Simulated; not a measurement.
# BrH₃InOSi radical: one molecule under many settings

Aim: run BrH₃InOSi radical under a spread of inputs, and see what each costs and gives.

Program: an electronic-structure code, Gaussian basis. Level of theory: the settings change from run to run. These are calculated values, not measurements.

1 further run of the same task is left out (for a known fault of the program). Runs told in other sessions of the task aren't counted.

### Step 1. The molecule

The structure was relaxed beforehand with PBE0-D4 in a triple-zeta def2 set. In takes a core potential in def2 sets; no spin-orbit term is included.

SMILES `[SiH3][O][In][Br]`, 7 atoms, charge 0, spin multiplicity 2.

Atoms are counted from 1 here; the program's logs count them from 0.

Bond lengths: Si1–O2 1.633 Å, Si1–H5 1.491 Å, Si1–H6 1.486 Å, Si1–H7 1.491 Å, O2–In3 1.993 Å, In3–Br4 2.501 Å. Angles: O2–Si1–H5 111.5°, O2–Si1–H6 108.7°, O2–Si1–H7 111.6°, H5–Si1–H6 108.8°, H5–Si1–H7 107.5°, H6–Si1–H7 108.7°, Si1–O2–In3 138.1°, O2–In3–Br4 116.3°.

### Step 2. BHLYP/def2-TZVPP

This run has atoms shaken by 0.15 Å, a grid of angular degree 47, a point charge of -1.00 e beside it, D3(BJ) with three-body dispersion.

Input file in.yaml:

```yaml
crystal:
  periodic: [false, false, false]
  atoms:
    - {symbol: Si, position_ang: [0.456145, 1.069399, 0.438595]}
    - {symbol: O, position_ang: [-0.418411, -0.154599, 0.232733]}
    - {symbol: In, position_ang: [-0.445457, -1.916836, -0.809365]}
    - {symbol: Br, position_ang: [-2.431184, -3.704578, -0.326968]}
    - {symbol: H, position_ang: [0.618018, 1.735238, -1.234603]}
    - {symbol: H, position_ang: [-0.084244, 2.178743, 1.294174]}
    - {symbol: H, position_ang: [1.862775, 0.669819, 0.805946]}
basis:
  gaussian: {orbitals: def2-TZVPP, final_grid: {core_spheres: 20, valence_spheres: 16, degree: 47}, point_charges: [{charge: -1.00, position_ang: [5.033, 0.815, 0.764]}]}
magnetization: {spin_polarized: true, initial_magnetization: 1}
hamiltonian: {xc: {name: BHLYP}, dispersion: d3bjatm}
```

Started as:

```console
$ dft run in.yaml --threads 4 --pin off --events-out ev --progress --plain --max-ram 10444MiB
```

Standard output:

```text
Functional definition: BHLYP
  name "BHLYP"
  cite "Becke, J. Chem. Phys. 98, 1372 (1993) doi:10.1063/1.464304"
  cite "Becke, Phys. Rev. A 38, 3098 (1988) doi:10.1103/PhysRevA.38.3098"
  cite "Lee, Yang & Parr, Phys. Rev. B 37, 785 (1988) doi:10.1103/PhysRevB.37.785"
  parameter a = 0.5
  exchange = (1 - a)*b88_x + a*exact_x
  correlation = lyp_c
1644 factors; their error is unknown
mean field evaluation 1: about -85185.7486 eV, gradient 4.2e1 eV
mean field evaluation 2: about -85158.4721 eV, gradient 8.9e1 eV
mean field evaluation 4: about -85192.0818 eV, gradient 5.1e0 eV
mean field evaluation 8: about -85192.1882 eV, gradient 1.1e-1 eV
mean field evaluation 16: about -85193.2422 eV, gradient 3.2e-3 eV
mean field -85193.24223652 eV, -3130.7939061385 hartree, gradient 5.8e-5 eV, S^2 0.759994; 0 other end points of the search recorded, 0 dependent functions left out
reference -85193.24243795 eV, -3130.7939135407 hartree; 41, 40 occupied and 172, 173 virtual orbitals, 1644 factors
Total energy: -85193.53995133 eV, -3130.8048469559 hartree
```

Wall time 7 s (4 threads of Intel Xeon Platinum 8488C, shared host); peak memory 1 GiB.

⟨S²⟩ 0.760.

### Step 3. revPBE/STO-3G

Options: coordinates scaled by 1.05, D4 dispersion, high accuracy.

Input file in.yaml:

```yaml
crystal:
  periodic: [false, false, false]
  atoms:
    - {symbol: Si, position_ang: [0.551398, 1.168804, 0.257555]}
    - {symbol: O, position_ang: [-0.404771, -0.249632, 0.133545]}
    - {symbol: In, position_ang: [-0.333506, -2.096111, -0.849500]}
    - {symbol: Br, position_ang: [-2.369641, -3.705441, -0.451336]}
    - {symbol: H, position_ang: [0.700269, 1.884688, -1.126988]}
    - {symbol: H, position_ang: [-0.136776, 2.149231, 1.258090]}
    - {symbol: H, position_ang: [1.993038, 0.848471, 0.778624]}
basis:
  gaussian: {orbitals: STO-3G}
magnetization: {spin_polarized: true, initial_magnetization: 1}
hamiltonian: {xc: {name: revPBE}, dispersion: d4}
accuracy: high
output: {forces: true}
```

Launched as before.

Standard output, shortened:

```text
Functional definition: revPBE
  name "revPBE"
  cite "Zhang & Yang, Phys. Rev. Lett. 80, 890 (1998) doi:10.1103/PhysRevLett.80.890"
  cite "Perdew, Burke & Ernzerhof, Phys. Rev. Lett. 77, 3865 (1996) doi:10.1103/PhysRevLett.77.3865"
[...]
1078 factors; integrals over basis functions are off by at most 2.7e-8 eV
[...]
mean field -233810.08802515 eV, -8592.3622527545 hartree, gradient 1.6e-8 eV, S^2 0.753502; 1 other end points of the search recorded, 0 dependent functions left out
[...]
reference -233810.08802828 eV, -8592.3622528693 hartree; 55, 54 occupied and 7, 8 virtual orbitals, 1078 factors
Total energy: -233810.48804827 eV, -8592.3769533329 hartree
Atom 0 at     0.551398     1.168804     0.257555 Å, force     1.287659     1.046387    -0.260844 eV/Å
Atom 1 at    -0.404771    -0.249632     0.133545 Å, force    -0.480104    -2.654166    -1.056200 eV/Å
Atom 2 at    -0.333506    -2.096111    -0.849500 Å, force    -1.263663     1.813341     1.669235 eV/Å
Atom 3 at    -2.369641    -3.705441    -0.451336 Å, force     1.606482     1.433458    -0.229196 eV/Å
Atom 4 at     0.700269     1.884688    -1.126988 Å, force    -0.192785    -0.793056     1.642681 eV/Å
Atom 5 at    -0.136776     2.149231     1.258090 Å, force     0.736623    -1.265319    -1.192325 eV/Å
Atom 6 at     1.993038     0.848471     0.778624 Å, force    -1.694212     0.419355    -0.573350 eV/Å
Dipole moment:     0.418127     0.322637    -0.085702 e Å
```

Wall time 2.4 s (4 threads of Intel Xeon Platinum 8488C, shared host).

Largest force 2.897 eV/Å, dipole 2.57 D, ⟨S²⟩ 0.754.

### Step 4. B97/def2-TZVPD

This run has charge +1, multiplicity 1.

Input file in.yaml:

```yaml
crystal:
  periodic: [false, false, false]
  atoms:
    - {symbol: Si, position_ang: [0.525141, 1.113147, 0.245290]}
    - {symbol: O, position_ang: [-0.385496, -0.237745, 0.127186]}
    - {symbol: In, position_ang: [-0.317625, -1.996296, -0.809048]}
    - {symbol: Br, position_ang: [-2.256801, -3.528991, -0.429844]}
    - {symbol: H, position_ang: [0.666923, 1.794941, -1.073322]}
    - {symbol: H, position_ang: [-0.130263, 2.046887, 1.198181]}
    - {symbol: H, position_ang: [1.898132, 0.808067, 0.741546]}
basis:
  gaussian: {orbitals: def2-TZVPD}
total_charge: 1
hamiltonian: {xc: {name: B97}}
output: {forces: true}
```

The command is unchanged.

Standard output, shortened:

```text
Functional definition: B97
  name "B97"
  cite "Becke, J. Chem. Phys. 107, 8554 (1997) doi:10.1063/1.475007"
[...]
      + integral(e_c_pw_opposite_spin*poly(b97_u_opposite, cos0, cos1, cos2))
1588 factors; their error is unknown
[...]
mean field -85184.22742560 eV, -3130.4626179475 hartree, gradient 1.1e-5 eV, S^2 0.000000; 0 other end points of the search recorded, 0 dependent functions left out
[...]
reference -85184.22745799 eV, -3130.4626191378 hartree; 40, 40 occupied and 183, 183 virtual orbitals, 1588 factors
Total energy: -85184.22745799 eV, -3130.4626191378 hartree
Atom 0 at     0.525141     1.113147     0.245290 Å, force     1.536127     1.812029    -0.084016 eV/Å
Atom 1 at    -0.385496    -0.237745     0.127186 Å, force    -0.345584    -1.945328    -0.740533 eV/Å
Atom 2 at    -0.317625    -1.996296    -0.809048 Å, force    -1.577250     0.396174     1.139849 eV/Å
Atom 3 at    -2.256801    -3.528991    -0.429844 Å, force     1.003700     0.338736    -0.425636 eV/Å
Atom 4 at     0.666923     1.794941    -1.073322 Å, force    -0.144437    -0.199072     0.072008 eV/Å
Atom 5 at    -0.130263     2.046887     1.198181 Å, force    -0.266941    -0.252686     0.049531 eV/Å
Atom 6 at     1.898132     0.808067     0.741546 Å, force    -0.205616    -0.149853    -0.011203 eV/Å
Dipole moment:     0.651689     0.045403    -0.362790 e Å
```

Run time: 6.5 s. Hardware: 4 threads of Intel Xeon Platinum 8488C, shared host; peak memory 0.85 GiB.

Largest force 2.377 eV/Å.

### Step 5. CCSD/def2-mTZVP

Edit in.yaml of step 4 so:

```diff
@@ -11,5 +11,5 @@
 basis:
-  gaussian: {orbitals: def2-TZVPD}
-total_charge: 1
-hamiltonian: {xc: {name: B97}}
-output: {forces: true}
+  gaussian: {orbitals: def2-mTZVP}
+magnetization: {spin_polarized: true, initial_magnetization: 1}
+hamiltonian: {xc: {name: HF}}
+correlation: {method: ccsd}
```

Launched as before.

Standard output, shortened:

```text
Functional definition: HF
  name "HF"
  cite "Fock, Z. Phys. 61, 126 (1930) doi:10.1007/BF01340294"
  parent pbe
[...]
1256 factors; integrals over basis functions are off by at most 8.5e-4 eV
[...]
mean field -85098.31188348 eV, -3127.3052800104 hartree, gradient 2.5e-6 eV, S^2 0.760830; 3 other end points of the search recorded, 0 dependent functions left out
determinant -85098.31188348 eV, -3127.3052800104 hartree, with singles and doubles -85115.33271228 eV, -3127.9307839317 hartree
determinant -85095.05389052 eV, -3127.1855509774 hartree, with singles and doubles -85112.24969247 eV, -3127.8174850433 hartree
19 core orbitals not correlated: weight in the atoms' cores, before any rotation towards them, 1.000 or more for the frozen orbitals, at most 0.000 for the correlated occupied ones
reference -85098.31188348 eV, -3127.3052800104 hartree; 22, 21 occupied and 86, 87 virtual orbitals, 1256 factors
second order -16.46263729 eV of doubles, -0.00000000 eV of singles
cycle   1  -17.01439101 eV  change   -3.8e-1 eV  update   2.9e-2
[...]
cycle   9  -17.05567464 eV  change    1.1e-5 eV  update   4.0e-5
Total energy: -85115.36755812 eV, -3127.9320644926 hartree
```

It took 31 s on 4 threads of Intel Xeon Platinum 8488C, shared host; peak memory 1.9 GiB.

⟨S²⟩ 0.761, T1 0.015.

### Step 6. B2PLYP/def2-TZVP

Edit in.yaml of step 5 so:

```diff
@@ -11,5 +11,5 @@
 basis:
-  gaussian: {orbitals: def2-mTZVP}
+  gaussian: {orbitals: def2-TZVP}
 magnetization: {spin_polarized: true, initial_magnetization: 1}
-hamiltonian: {xc: {name: HF}}
-correlation: {method: ccsd}
+hamiltonian: {xc: {name: B2PLYP}}
+output: {forces: true}
```

Launched as before.

Standard output, shortened:

```text
Functional definition: B2PLYP
  name "B2PLYP"
  cite "Grimme, J. Chem. Phys. 124, 034108 (2006) doi:10.1063/1.2148954"
  cite "Becke, Phys. Rev. A 38, 3098 (1988) doi:10.1103/PhysRevA.38.3098"
  cite "Lee, Yang & Parr, Phys. Rev. B 37, 785 (1988) doi:10.1103/PhysRevB.37.785"
[...]
1381 factors; integrals over basis functions are off by at most 1.1e-3 eV
[...]
mean field -85168.72005403 eV, -3129.8927325538 hartree, gradient 4.2e-6 eV, S^2 0.757857; 1 other end points of the search recorded, 0 dependent functions left out
19 core orbitals not correlated: weight in the atoms' cores, before any rotation towards them, 1.000 or more for the frozen orbitals, at most 0.000 for the correlated occupied ones
reference -85168.72023390 eV, -3129.8927391636 hartree; 22, 21 occupied and 143, 144 virtual orbitals, 1381 factors
second order -29.09945275 eV of doubles, -0.00000000 eV of singles
[...]
Total energy: -85176.57708614 eV, -3130.1814731580 hartree
Atom 0 at     0.525141     1.113147     0.245290 Å, force     0.186365     0.322322     0.048474 eV/Å
Atom 1 at    -0.385496    -0.237745     0.127186 Å, force    -0.101659    -0.049299     0.037376 eV/Å
Atom 2 at    -0.317625    -1.996296    -0.809048 Å, force     0.065635    -0.088135    -0.083828 eV/Å
Atom 3 at    -2.256801    -3.528991    -0.429844 Å, force    -0.078324    -0.065882     0.013850 eV/Å
Atom 4 at     0.666923     1.794941    -1.073322 Å, force    -0.012252    -0.061856     0.122217 eV/Å
Atom 5 at    -0.130263     2.046887     1.198181 Å, force     0.066825    -0.085920    -0.092132 eV/Å
Atom 6 at     1.898132     0.808067     0.741546 Å, force    -0.126590     0.028770    -0.045957 eV/Å
Dipole moment:     0.402519    -0.082486    -0.282469 e Å
```

It took 15 s on 4 threads of Intel Xeon Platinum 8488C, shared host; peak memory 1 GiB.

Largest force 0.375 eV/Å, dipole 2.39 D, ⟨S²⟩ 0.758.

### Step 7. LC-wPBE/def2-SVPD

This run has coordinates scaled by 0.96, relativity set to scalar, high accuracy.

Input file in.yaml:

```yaml
crystal:
  periodic: [false, false, false]
  atoms:
    - {symbol: Si, position_ang: [0.504135, 1.068621, 0.235479]}
    - {symbol: O, position_ang: [-0.370077, -0.228235, 0.122099]}
    - {symbol: In, position_ang: [-0.304920, -1.916444, -0.776686]}
    - {symbol: Br, position_ang: [-2.166529, -3.387832, -0.412650]}
    - {symbol: H, position_ang: [0.640246, 1.723143, -1.030389]}
    - {symbol: H, position_ang: [-0.125052, 1.965011, 1.150254]}
    - {symbol: H, position_ang: [1.822207, 0.775745, 0.711885]}
basis:
  gaussian: {orbitals: def2-SVPD}
magnetization: {spin_polarized: true, initial_magnetization: 1}
hamiltonian: {xc: {name: LC-wPBE}, pseudopotentials: {relativity: scalar}}
accuracy: high
output: {forces: true}
```

The command is unchanged.

Standard output, shortened:

```text
Functional definition: LC-wPBE
  name "LC-wPBE"
  cite "Vydrov & Scuseria, J. Chem. Phys. 125, 234109 (2006) doi:10.1063/1.2409292"
  cite "Heyd & Scuseria, J. Chem. Phys. 120, 7274 (2004) doi:10.1063/1.1668634"
  cite "Ernzerhof & Perdew, J. Chem. Phys. 109, 3313 (1998) doi:10.1063/1.476928"
  cite "Perdew, Burke & Ernzerhof, Phys. Rev. Lett. 77, 3865 (1996) doi:10.1103/PhysRevLett.77.3865"
  parent pbe
[...]
2857 factors; integrals over basis functions are off by at most 4.3e-9 eV
896 factors; integrals over basis functions are off by at most 1.8e-9 eV
[...]
mean field -85858.09017785 eV, -3155.2266173323 hartree, gradient 5.0e-8 eV, S^2 0.755865; 0 other end points of the search recorded, 0 dependent functions left out
[...]
reference -85858.09017785 eV, -3155.2266173323 hartree; 41, 40 occupied and 103, 104 virtual orbitals, 2857 factors
Total energy: -85858.09017785 eV, -3155.2266173323 hartree
Relativity: scalar
Atom 0 at     0.504135     1.068621     0.235479 Å, force     1.176778     2.002328     0.284743 eV/Å
Atom 1 at    -0.370077    -0.228235     0.122099 Å, force    -2.003938    -1.491080     0.490039 eV/Å
Atom 2 at    -0.304920    -1.916444    -0.776686 Å, force     0.807296    -1.134422    -1.057772 eV/Å
Atom 3 at    -2.166529    -3.387832    -0.412650 Å, force    -0.833792    -0.660500     0.162791 eV/Å
Atom 4 at     0.640246     1.723143    -1.030389 Å, force     0.142123     0.629311    -1.191160 eV/Å
Atom 5 at    -0.125052     1.965011     1.150254 Å, force    -0.539865     0.917250     0.865868 eV/Å
Atom 6 at     1.822207     0.775745     0.711885 Å, force     1.251397    -0.262888     0.445490 eV/Å
Dipole moment:     0.356136    -0.090988    -0.259022 e Å
```

It took 9.5 s on 4 threads of Intel Xeon Platinum 8488C, shared host; peak memory 0.96 GiB.

Largest force 2.545 eV/Å, dipole 2.16 D, ⟨S²⟩ 0.756.

### Step 8. PBEsol/ANO-RCC-VTZP

This run has finite nuclei, D3(BJ) with three-body dispersion.

Input file in.yaml:

```yaml
crystal:
  periodic: [false, false, false]
  atoms:
    - {symbol: Si, position_ang: [0.525141, 1.113147, 0.245290]}
    - {symbol: O, position_ang: [-0.385496, -0.237745, 0.127186]}
    - {symbol: In, position_ang: [-0.317625, -1.996296, -0.809048]}
    - {symbol: Br, position_ang: [-2.256801, -3.528991, -0.429844]}
    - {symbol: H, position_ang: [0.666923, 1.794941, -1.073322]}
    - {symbol: H, position_ang: [-0.130263, 2.046887, 1.198181]}
    - {symbol: H, position_ang: [1.898132, 0.808067, 0.741546]}
basis:
  gaussian: {orbitals: ANO-RCC-VTZP, nuclear_model: gaussian}
magnetization: {spin_polarized: true, initial_magnetization: 1}
hamiltonian: {xc: {name: PBEsol}, dispersion: d3bjatm}
```

The command is unchanged.

Standard output:

```text
Functional definition: PBEsol
  name "PBEsol"
  cite "Perdew et al., Phys. Rev. Lett. 100, 136406 (2008) doi:10.1103/PhysRevLett.100.136406"
  cite "Perdew, Burke & Ernzerhof, Phys. Rev. Lett. 77, 3865 (1996) doi:10.1103/PhysRevLett.77.3865"
  parent pbesol
  exchange = pbesol_x
  correlation = pbesol_c
1760 factors; their error is unknown
mean field evaluation 1: about -240757.8725 eV, gradient 5.0e1 eV
mean field evaluation 2: about -240589.9975 eV, gradient 1.5e2 eV
mean field evaluation 4: about -240765.2658 eV, gradient 2.0e1 eV
mean field evaluation 8: about -240767.3931 eV, gradient 2.1e-1 eV
mean field evaluation 16: about -240767.3322 eV, gradient 9.9e-4 eV
mean field -240767.33218199 eV, -8848.0362597290 hartree, gradient 3.5e-5 eV, S^2 0.752039; 1 other end points of the search recorded, 0 dependent functions left out
reference -240767.33225460 eV, -8848.0362623972 hartree; 55, 54 occupied and 162, 163 virtual orbitals, 1760 factors
Total energy: -240767.41215923 eV, -8848.0391988382 hartree
Relativity: scalar
```

It took 6.5 s on 4 threads of Intel Xeon Platinum 8488C, shared host; peak memory 0.57 GiB.

⟨S²⟩ 0.752.

### Step 9. HSE06/ANO-RCC-VTZP

This run has atoms shaken by 0.15 Å, D4 dispersion.

Input file in.yaml:

```yaml
crystal:
  periodic: [false, false, false]
  atoms:
    - {symbol: Si, position_ang: [0.596321, 1.075502, 0.251055]}
    - {symbol: O, position_ang: [-0.344783, -0.222468, 0.235908]}
    - {symbol: In, position_ang: [-0.244570, -1.994466, -0.681204]}
    - {symbol: Br, position_ang: [-1.987001, -3.579480, -0.519448]}
    - {symbol: H, position_ang: [0.640143, 1.979302, -1.202283]}
    - {symbol: H, position_ang: [0.003544, 2.077596, 0.997413]}
    - {symbol: H, position_ang: [2.050082, 0.640410, 0.879323]}
basis:
  gaussian: {orbitals: ANO-RCC-VTZP}
magnetization: {spin_polarized: true, initial_magnetization: 1}
hamiltonian: {xc: {name: HSE06}, dispersion: d4}
```

The command is unchanged.

Standard output, shortened:

```text
Functional definition: HSE06
  name "HSE06"
  cite "Heyd, Scuseria & Ernzerhof, J. Chem. Phys. 118, 8207 (2003) doi:10.1063/1.1564060"
  cite "Krukau, Vydrov, Izmaylov & Scuseria, J. Chem. Phys. 125, 224106 (2006) doi:10.1063/1.2404663"
  cite "Heyd & Scuseria, J. Chem. Phys. 120, 7274 (2004) doi:10.1063/1.1668634"
  cite "Ernzerhof & Perdew, J. Chem. Phys. 109, 3313 (1998) doi:10.1063/1.476928"
  cite "Perdew, Burke & Ernzerhof, Phys. Rev. Lett. 77, 3865 (1996) doi:10.1103/PhysRevLett.77.3865"
  parent pbe
[...]
  # The whole range is PBE's own exchange, as in plane waves. The composition of these papers is wPBEh.
[...]
1498 factors; integrals over basis functions are off by at most 9.9e-4 eV
107 factors; integrals over basis functions are off by at most 8.0e-6 eV
[...]
mean field -240920.67271522 eV, -8853.6714203870 hartree, gradient 5.1e-5 eV, S^2 0.753718; 0 other end points of the search recorded, 0 dependent functions left out
reference -240920.67279113 eV, -8853.6714231770 hartree; 55, 54 occupied and 162, 163 virtual orbitals, 1498 factors
Total energy: -240920.81942797 eV, -8853.6768119812 hartree
Relativity: scalar
```

Run time: 14 s. Hardware: 4 threads of Intel Xeon Platinum 8488C, shared host; peak memory 1.2 GiB.

⟨S²⟩ 0.754.

### Step 10. The runs in one table

| level | charge | multiplicity | geometry | functions | energy (eV) | time |
| --- | --- | --- | --- | --- | --- | --- |
| BHLYP/def2-TZVPP | 0 | 2 | shaken, point charge | 213 | -85193.540 | 7 s |
| revPBE/STO-3G | 0 | 2 | scaled | 62 | -233810.488 | 2.4 s |
| B97/def2-TZVPD | 1 | 1 | relaxed | 223 | -85184.227 | 6.5 s |
| CCSD/def2-mTZVP | 0 | 2 | relaxed | 127 | -85115.368 | 31 s |
| B2PLYP/def2-TZVP | 0 | 2 | relaxed | 184 | -85176.577 | 15 s |
| LC-wPBE/def2-SVPD | 0 | 2 | scaled | 144 | -85858.090 | 9.5 s |
| PBEsol/ANO-RCC-VTZP | 0 | 2 | relaxed | 217 | -240767.412 | 6.5 s |
| HSE06/ANO-RCC-VTZP | 0 | 2 | shaken | 217 | -240920.819 | 14 s |

### Step 11. Outcome

```
                                         quantity                  value
                                             runs                      8
                                         quickest   revPBE/STO-3G, 2.4 s
                                          slowest  CCSD/def2-mTZVP, 31 s
spread of total energies, same state and geometry            155652.0 eV
```

**Reading.** CCSD/def2-mTZVP took 13 times as long as revPBE/STO-3G. The jobs differ in tasks and options as well as level. The totals spread over 155652 eV; they can't be compared across methods or bases. Some of these runs are scalar-relativistic and others not, which shifts the totals of all-electron atoms past neon by several eV an atom and more; core potentials, where a basis has them, take the core out of the total altogether. At the PBE0-D4/def2-TZVP geometry and in the same state, the sound runs without point charges leave forces up to 0.38 eV/Å (B2PLYP/def2-TZVP), against 2.9 eV/Å where the atoms were moved.
